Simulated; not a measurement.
**CH6BFGeSi: one molecule under many settings**

Aim: run CH6BFGeSi under a spread of inputs, and see what each costs and gives.

Program: an electronic-structure code, Gaussian basis. Level of theory: the settings change from run to run. These are calculated values, not measurements.

### 1 The molecule

The geometry comes from an earlier relaxation with PBE0-D4 in a triple-zeta def2 set; it is a stationary point, not always the lowest conformer.

SMILES `[F][GeH]1[CH2][B]1[SiH3]`, 11 atoms, charge 0, spin multiplicity 1.

Atoms are counted from 1 here; the program's logs count them from 0.

Bond lengths: F1–Ge2 1.740 Å, Ge2–C3 2.363 Å, Ge2–B4 1.966 Å, Ge2–H6 1.542 Å, C3–B4 1.456 Å, C3–H7 1.093 Å, C3–H8 1.091 Å, B4–Si5 1.988 Å, Si5–H9 1.489 Å, Si5–H10 1.490 Å, Si5–H11 1.490 Å. Angles: F1–Ge2–C3 131.2°, F1–Ge2–B4 121.5°, F1–Ge2–H6 102.5°, C3–Ge2–B4 37.9°, C3–Ge2–H6 95.0°, B4–Ge2–H6 129.6°, Ge2–C3–B4 56.1°, Ge2–C3–H7 79.7°, Ge2–C3–H8 150.0°, B4–C3–H7 127.8°, B4–C3–H8 121.2°, H7–C3–H8 111.0°, Ge2–B4–C3 86.0°, Ge2–B4–Si5 129.8°, C3–B4–Si5 136.5°, B4–Si5–H9 111.5°, B4–Si5–H10 109.9°, B4–Si5–H11 111.2° and more.

### 2 wB97X/def2-SVPD

This run has charge -1, multiplicity 2, high accuracy.

Input file in.yaml:

```yaml
crystal:
  periodic: [false, false, false]
  atoms:
    - {symbol: F, position_ang: [-1.878070, 0.890374, 2.050694]}
    - {symbol: Ge, position_ang: [-0.199383, 0.578653, 1.717160]}
    - {symbol: C, position_ang: [0.856076, -1.184277, 0.549662]}
    - {symbol: B, position_ang: [0.411663, 0.053313, -0.076197]}
    - {symbol: Si, position_ang: [-0.263880, 0.604171, -1.862865]}
    - {symbol: H, position_ang: [0.344371, 0.168326, 3.100976]}
    - {symbol: H, position_ang: [1.302143, -1.311871, 1.539297]}
    - {symbol: H, position_ang: [0.795777, -2.137215, 0.022254]}
    - {symbol: H, position_ang: [-1.657437, 1.121458, -1.782795]}
    - {symbol: H, position_ang: [0.588763, 1.694250, -2.413920]}
    - {symbol: H, position_ang: [-0.234623, -0.534281, -2.823667]}
basis:
  gaussian: {orbitals: def2-SVPD}
total_charge: -1
magnetization: {spin_polarized: true, initial_magnetization: 1}
hamiltonian: {xc: {name: wB97X}}
accuracy: high
output: {forces: true}
```

Started as:

```sh
$ dft run in.yaml --threads 4 --pin off --events-out ev --progress --plain --max-ram 10444MiB
```

The log of the run, shortened:

```text
Functional definition: wB97X
  name "wB97X"
  cite "Chai & Head-Gordon, J. Chem. Phys. 128, 084106 (2008) doi:10.1063/1.2834918"
  cite "Becke, J. Chem. Phys. 107, 8554 (1997) doi:10.1063/1.475007"
[...]
  # The coefficients of nought are those of the uniform gas.
[...]
      + exact_x_lr(omega)
[...]
      + integral(e_c_pw_opposite_spin*poly(b97_u_opposite, 1, cos1, cos2, cos3, cos4))
3439 factors; integrals over basis functions are off by at most 4.4e-9 eV
662 factors; integrals over basis functions are off by at most 1.7e-9 eV
[...]
mean field -68910.42242910 eV, -2532.4113151075 hartree, gradient 3.0e-8 eV, S^2 0.753703; 2 other end points of the search recorded, 0 dependent functions left out
[...]
reference -68910.42242540 eV, -2532.4113149716 hartree; 37, 36 occupied and 136, 137 virtual orbitals, 3439 factors
Total energy: -68910.42242540 eV, -2532.4113149716 hartree
Atom 0 at    -1.878070     0.890374     2.050694 Å, force    -2.126711    -0.184329     0.219854 eV/Å
Atom 1 at    -0.199383     0.578653     1.717160 Å, force     2.082703     3.489483     0.930523 eV/Å
Atom 2 at     0.856076    -1.184277     0.549662 Å, force     0.515928    -1.086268    -1.351898 eV/Å
Atom 3 at     0.411663     0.053313    -0.076197 Å, force    -0.531504    -0.585575     0.449406 eV/Å
Atom 4 at    -0.263880     0.604171    -1.862865 Å, force     0.248715    -0.477968     0.847408 eV/Å
Atom 5 at     0.344371     0.168326     3.100976 Å, force    -0.216656    -0.799514    -0.002134 eV/Å
Atom 6 at     1.302143    -1.311871     1.539297 Å, force    -0.309474    -0.027979     0.207282 eV/Å
Atom 7 at     0.795777    -2.137215     0.022254 Å, force     0.587956    -0.552543    -0.382067 eV/Å
Atom 8 at    -1.657437     1.121458    -1.782795 Å, force    -0.213526     0.112629    -0.196017 eV/Å
Atom 9 at     0.588763     1.694250    -2.413920 Å, force     0.033308     0.181052    -0.272516 eV/Å
Atom 10 at    -0.234623    -0.534281    -2.823667 Å, force    -0.070739    -0.068987    -0.449841 eV/Å
Dipole moment:    -0.031655    -0.222539    -0.054973 e Å
```

Wall time 90 s (4 threads of Arm Neoverse V1, shared host); peak memory 2.2 GiB.

Largest force 4.169 eV/Å, ⟨S²⟩ 0.754.

### 3 wB97M-V/x2c-TZVPPall

Options: charge +1, multiplicity 2, atoms shaken by 0.08 Å, the search for lower states set to full.

Input file in.yaml:

```yaml
crystal:
  periodic: [false, false, false]
  atoms:
    - {symbol: F, position_ang: [-2.073589, 0.864925, 1.988009]}
    - {symbol: Ge, position_ang: [-0.229018, 0.577598, 1.474581]}
    - {symbol: C, position_ang: [0.989398, -1.162207, 0.540610]}
    - {symbol: B, position_ang: [0.299711, 0.044851, -0.120074]}
    - {symbol: Si, position_ang: [-0.313909, 0.429268, -1.902247]}
    - {symbol: H, position_ang: [0.303694, 0.060618, 3.066314]}
    - {symbol: H, position_ang: [1.356579, -1.327756, 1.588644]}
    - {symbol: H, position_ang: [0.781710, -2.171984, 0.040740]}
    - {symbol: H, position_ang: [-1.569579, 1.189985, -1.774529]}
    - {symbol: H, position_ang: [0.587326, 1.651037, -2.307548]}
    - {symbol: H, position_ang: [-0.216041, -0.415860, -2.843996]}
basis:
  gaussian: {orbitals: x2c-TZVPPall}
total_charge: 1
magnetization: {spin_polarized: true, initial_magnetization: 1}
hamiltonian: {xc: {name: wB97M-V}}
scf: {lower_state_search: full}
```

Same command.

The log of the run, shortened:

```text
Functional definition: wB97M-V
  name "wB97M-V"
  cite "Mardirossian & Head-Gordon, J. Chem. Phys. 144, 214110 (2016) doi:10.1063/1.4952647"
  cite "Becke, J. Chem. Phys. 107, 8554 (1997) doi:10.1063/1.475007"
  cite "Vydrov & Van Voorhis, J. Chem. Phys. 133, 244103 (2010) doi:10.1063/1.3521275"
  # Of w^i u^j: cxij and so on, Table III.
[...]
  gx(w, u) = 1 - cx + cx01*u + cx10*w
  gss(w, u) = css00 + css04*u^4 + css10*w + css20*w^2 + css43*w^4*u^3
  gos(w, u) = cos00 + cos10*w + (cos20 + cos21*u)*w^2 + (cos60 + cos61*u)*w^6
[...]
      + integral(e_c_pw_mod_opposite_spin*gos(b97_w_opposite, b97_u_opposite)) + vv10(b, c)
1570 factors; their error is unknown
357 factors; integrals over basis functions are off by at most 1.2e-5 eV
[...]
mean field -69518.91650149 eV, -2554.7730598158 hartree, gradient 6.0e-5 eV, S^2 0.760230; 5 other end points of the search recorded, 0 dependent functions left out
reference -69518.91655703 eV, -2554.7730618566 hartree; 36, 35 occupied and 231, 232 virtual orbitals, 1570 factors
Total energy: -69518.91655703 eV, -2554.7730618566 hartree
Relativity: scalar
```

Run time: 92 s. Hardware: 4 threads of Arm Neoverse V1, shared host; peak memory 1.6 GiB.

⟨S²⟩ 0.760.

### 4 PBE0-DH/6-31G

This run has multiplicity 3, coordinates scaled by 1.05, the search for lower states set to off.

Input file in.yaml:

```yaml
crystal:
  periodic: [false, false, false]
  atoms:
    - {symbol: F, position_ang: [-1.971973, 0.934892, 2.153229]}
    - {symbol: Ge, position_ang: [-0.209353, 0.607586, 1.803018]}
    - {symbol: C, position_ang: [0.898880, -1.243491, 0.577145]}
    - {symbol: B, position_ang: [0.432246, 0.055978, -0.080007]}
    - {symbol: Si, position_ang: [-0.277074, 0.634380, -1.956008]}
    - {symbol: H, position_ang: [0.361590, 0.176743, 3.256025]}
    - {symbol: H, position_ang: [1.367250, -1.377465, 1.616261]}
    - {symbol: H, position_ang: [0.835566, -2.244075, 0.023367]}
    - {symbol: H, position_ang: [-1.740308, 1.177531, -1.871935]}
    - {symbol: H, position_ang: [0.618201, 1.778962, -2.534616]}
    - {symbol: H, position_ang: [-0.246354, -0.560996, -2.964850]}
basis:
  gaussian: {orbitals: 6-31G}
magnetization: {spin_polarized: true, initial_magnetization: 2}
hamiltonian: {xc: {name: PBE0-DH}}
scf: {lower_state_search: off}
```

Launched as before.

The log of the run, shortened:

```text
Functional definition: PBE0-DH
  name "PBE0-DH"
  cite "Brémond & Adamo, J. Chem. Phys. 135, 024106 (2011) doi:10.1063/1.3604569"
  cite "Perdew, Burke & Ernzerhof, Phys. Rev. Lett. 77, 3865 (1996) doi:10.1103/PhysRevLett.77.3865"
[...]
915 factors; integrals over basis functions are off by at most 3.1e-4 eV
[...]
mean field -68885.59117973 eV, -2531.4987835245 hartree, gradient 2.0e-6 eV, S^2 2.010142; 0 other end points of the search recorded, 0 dependent functions left out
17 core orbitals not correlated: weight in the atoms' cores, before any rotation towards them, 1.000 or more for the frozen orbitals, at most 0.000 for the correlated occupied ones
reference -68885.59120314 eV, -2531.4987843845 hartree; 20, 18 occupied and 44, 46 virtual orbitals, 915 factors
second order -17.63795536 eV of doubles, -0.00000000 eV of singles
Total energy: -68887.79594756 eV, -2531.5798072475 hartree
Checks for a lower state left out: stability, starts, cluster_reference, orbital_swaps, neighbouring_geometries, increment
```

Run time: 2.7 s. Hardware: 4 threads of Arm Neoverse V1, shared host.

⟨S²⟩ 2.010.

### 5 r2SCAN50/def2-mTZVPP

Set apart from the defaults: a grid of angular degree 47, D3(BJ) dispersion.

Input file in.yaml:

```yaml
crystal:
  periodic: [false, false, false]
  atoms:
    - {symbol: F, position_ang: [-1.878070, 0.890374, 2.050694]}
    - {symbol: Ge, position_ang: [-0.199383, 0.578653, 1.717160]}
    - {symbol: C, position_ang: [0.856076, -1.184277, 0.549662]}
    - {symbol: B, position_ang: [0.411663, 0.053313, -0.076197]}
    - {symbol: Si, position_ang: [-0.263880, 0.604171, -1.862865]}
    - {symbol: H, position_ang: [0.344371, 0.168326, 3.100976]}
    - {symbol: H, position_ang: [1.302143, -1.311871, 1.539297]}
    - {symbol: H, position_ang: [0.795777, -2.137215, 0.022254]}
    - {symbol: H, position_ang: [-1.657437, 1.121458, -1.782795]}
    - {symbol: H, position_ang: [0.588763, 1.694250, -2.413920]}
    - {symbol: H, position_ang: [-0.234623, -0.534281, -2.823667]}
basis:
  gaussian: {orbitals: def2-mTZVPP, final_grid: {core_spheres: 20, valence_spheres: 16, degree: 47}}
hamiltonian: {xc: {name: r2SCAN50}, dispersion: d3bj}
output: {forces: true}
```

Launched as before.

The log of the run, shortened:

```text
Warning: the engine holds no damping parameters fitted to this dispersion correction and functional, so the run takes those fitted to r2scan50 beside the three-body term, which d3bj leaves out (hamiltonian.dispersion, under Limitations)
Functional definition: r2SCAN50
  name "r2SCAN50"
  cite "Bursch, Neugebauer, Ehlert & Grimme, J. Chem. Phys. 156, 134105 (2022) doi:10.1063/5.0086040"
  cite "Furness, Kaplan, Ning, Perdew & Sun, J. Phys. Chem. Lett. 11, 8208 (2020) doi:10.1021/acs.jpclett.0c02405"
  cite "Furness, Kaplan, Ning, Perdew & Sun, J. Phys. Chem. Lett. 11, 9248 (2020) doi:10.1021/acs.jpclett.0c03077"
  parent r2scan
[...]
1446 factors; integrals over basis functions are off by at most 1.3e-3 eV
[...]
mean field -68919.26133104 eV, -2532.7361387626 hartree, gradient 2.6e-5 eV, S^2 0.000000; 0 other end points of the search recorded, 0 dependent functions left out
[...]
Atom 0 at    -1.878070     0.890374     2.050694 Å, force     0.512215    -0.080923    -0.093801 eV/Å
Atom 1 at    -0.199383     0.578653     1.717160 Å, force    -0.301872    -0.189924     0.192929 eV/Å
Atom 2 at     0.856076    -1.184277     0.549662 Å, force    -0.080875     0.044142     0.073742 eV/Å
Atom 3 at     0.411663     0.053313    -0.076197 Å, force     0.072191    -0.171832     0.250199 eV/Å
Atom 4 at    -0.263880     0.604171    -1.862865 Å, force    -0.063072     0.042307    -0.204142 eV/Å
Atom 5 at     0.344371     0.168326     3.100976 Å, force    -0.124012     0.109803    -0.301193 eV/Å
Atom 6 at     1.302143    -1.311871     1.539297 Å, force    -0.106024     0.050419    -0.299925 eV/Å
Atom 7 at     0.795777    -2.137215     0.022254 Å, force     0.009861     0.272586     0.136443 eV/Å
Atom 8 at    -1.657437     1.121458    -1.782795 Å, force     0.216361    -0.084081    -0.002693 eV/Å
Atom 9 at     0.588763     1.694250    -2.413920 Å, force    -0.130734    -0.170475     0.091230 eV/Å
Atom 10 at    -0.234623    -0.534281    -2.823667 Å, force    -0.004040     0.177978     0.157210 eV/Å
Dipole moment:     0.366425    -0.104315     0.281825 e Å
```

Run time: 6.5 s. Hardware: 4 threads of Arm Neoverse V1, shared host.

Largest force 0.527 eV/Å, dipole 2.28 D.

### 6 BLYP/6-31G*

Options: charge -1, multiplicity 2, restricted open-shell orbitals, relativity set to scalar.

Changes to in.yaml since step 5:

```diff
@@ -15,4 +15,6 @@
 basis:
-  gaussian: {orbitals: def2-mTZVPP, final_grid: {core_spheres: 20, valence_spheres: 16, degree: 47}}
-hamiltonian: {xc: {name: r2SCAN50}, dispersion: d3bj}
+  gaussian: {orbitals: "6-31G*"}
+total_charge: -1
+magnetization: {spin_polarized: false, initial_magnetization: 1}
+hamiltonian: {xc: {name: BLYP}, pseudopotentials: {relativity: scalar}}
 output: {forces: true}
```

Same command.

The log of the run, shortened:

```text
Functional definition: BLYP
  name "BLYP"
  cite "Becke, Phys. Rev. A 38, 3098 (1988) doi:10.1103/PhysRevA.38.3098"
  cite "Lee, Yang & Parr, Phys. Rev. B 37, 785 (1988) doi:10.1103/PhysRevB.37.785"
[...]
1265 factors; their error is unknown
[...]
mean field -69404.71586731 eV, -2550.5762639176 hartree, gradient 7.2e-6 eV, S^2 0.750000; 7 other end points of the search recorded, 0 dependent functions left out
[...]
reference -69404.71626548 eV, -2550.5762785500 hartree; 37, 36 occupied and 74, 75 virtual orbitals, 1265 factors
Total energy: -69404.71626548 eV, -2550.5762785500 hartree
Relativity: scalar
Atom 0 at    -1.878070     0.890374     2.050694 Å, force    -2.317593    -0.252360     0.313713 eV/Å
Atom 1 at    -0.199383     0.578653     1.717160 Å, force     1.660317     3.639230     0.879482 eV/Å
Atom 2 at     0.856076    -1.184277     0.549662 Å, force     0.240529    -0.954034    -1.117184 eV/Å
Atom 3 at     0.411663     0.053313    -0.076197 Å, force    -0.021390    -0.470026    -0.330579 eV/Å
Atom 4 at    -0.263880     0.604171    -1.862865 Å, force     0.282885    -0.561057     1.274652 eV/Å
Atom 5 at     0.344371     0.168326     3.100976 Å, force     0.082275    -0.895670     0.421384 eV/Å
Atom 6 at     1.302143    -1.311871     1.539297 Å, force    -0.094906    -0.091980     0.224033 eV/Å
Atom 7 at     0.795777    -2.137215     0.022254 Å, force     0.467466    -0.782238    -0.338786 eV/Å
Atom 8 at    -1.657437     1.121458    -1.782795 Å, force    -0.323268     0.197751    -0.299462 eV/Å
Atom 9 at     0.588763     1.694250    -2.413920 Å, force     0.075053     0.298457    -0.420660 eV/Å
Atom 10 at    -0.234623    -0.534281    -2.823667 Å, force    -0.051368    -0.128074    -0.606593 eV/Å
Dipole moment:     0.051910    -0.274481     0.058757 e Å
```

It took 6.5 s on 4 threads of Arm Neoverse V1, shared host.

Largest force 4.096 eV/Å.

[end of part 1 of 2]
